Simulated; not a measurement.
# GaP: the cost of one run

Computed with an electronic-structure code (DFT PBEsol, scalar-relativistic, plane waves, PAW, unless a step's input says otherwise).

1 further run of the same task is left out (it didn't finish).

### 1 The system as given

Symmetry: P6_3mc, No. 186, hexagonal system. The conventional cell has a = 3.842 Å, b = 3.842 Å, c = 6.333 Å, α = 90.00°, β = 90.00°, γ = 120.00°. Ga (site symmetry 3m) has 4 P at 2.36 to 2.37 Å as nearest neighbours. P (site symmetry 3m) has 4 Ga at 2.36 to 2.37 Å as nearest neighbours.

As a file:

```
CELL_PARAMETERS angstrom
3.84172 0.00000 0.00000
-1.92086 3.32703 0.00000
0.00000 0.00000 6.33293
ATOMIC_POSITIONS crystal
Ga 0.66667 0.33333 0.50005
Ga 0.33333 0.66667 0.00005
P 0.66667 0.33333 0.87395
P 0.33333 0.66667 0.37395
```

Source of the structure: the Materials Project (structure only).

### 2 Quick check of gap, pressure and forces

The input, input.yaml:

```yaml
crystal:
  lattice:
    - [3.8417188846, 0.0, 0.0]
    - [-1.9208594423, 3.3270261483, 0.0]
    - [0.0, 0.0, 6.33293273]
  atoms:
    - { symbol: Ga, position: [0.66666667, 0.33333333, 0.50005449] }
    - { symbol: Ga, position: [0.33333333, 0.66666667, 5.449e-05] }
    - { symbol: P, position: [0.66666667, 0.33333333, 0.87394551] }
    - { symbol: P, position: [0.33333333, 0.66666667, 0.37394551] }
basis:
  ecutwfc: 420
kpoints:
  mp_grid: { grid: [6, 6, 4] }
hamiltonian:
  xc: pbesol
scf:
  occupations: { method: gaussian, width: 0.1 }
output:
  forces: true
  stress: true
  eigenvalues: true
```

Launch:

```sh
> dft run input.yaml --threads 1 --pin off --max-ram 2560MiB --backend cpu --events-out ev --progress --plain --runs-dir out
```

Q: Estimate wall time and peak memory on 1 thread of Intel Xeon at 2.70GHz, shared host.

About 4 s, with a peak of 0.34 GiB.
